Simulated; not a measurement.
## Si2Ru: the effect of functional

Si2Ru:

```
CELL_PARAMETERS angstrom
0.00000 2.89702 2.89702
2.89702 0.00000 2.89702
2.89702 2.89702 0.00000
ATOMIC_POSITIONS crystal
Ru 0.00000 0.00000 0.00000
Si 0.75000 0.75000 0.75000
Si 0.25000 0.25000 0.25000
```

The cell comes from a database or a generator and needn't be the stable form of this composition.

The cell isn't the ideal one: volume scaled by 1.06.

Alike in all runs:

- Program: an electronic-structure code
- Task: single point
- Potentials or basis: all-electron LAPW, scalar-relativistic
- Cutoff: 233 eV (chosen from the basis error)
- Basis error allowed: 0.002 eV/atom
- k mesh: 8 × 8 × 8
- Occupations: fermi-dirac, width 0.05 eV
- Spin: no spin polarisation

One run gave: pressure -15.1 GPa. Which functional did it use?
A. LDA
B. PBEsol
C. r2SCAN

A.

```csv
functional,pressure (GPa)
LDA,-15.1
PBEsol,-12.7
r2SCAN,-12.6
```

Wall-clock times with 3 atoms in the input: PBEsol single point, 7.7 s; r2SCAN single point, 9.5 s; LDA single point, 10 s. They ran on 2 threads of Arm Neoverse N1. Each time covers all that its run computed. The hosts were shared, and the program was a development build.
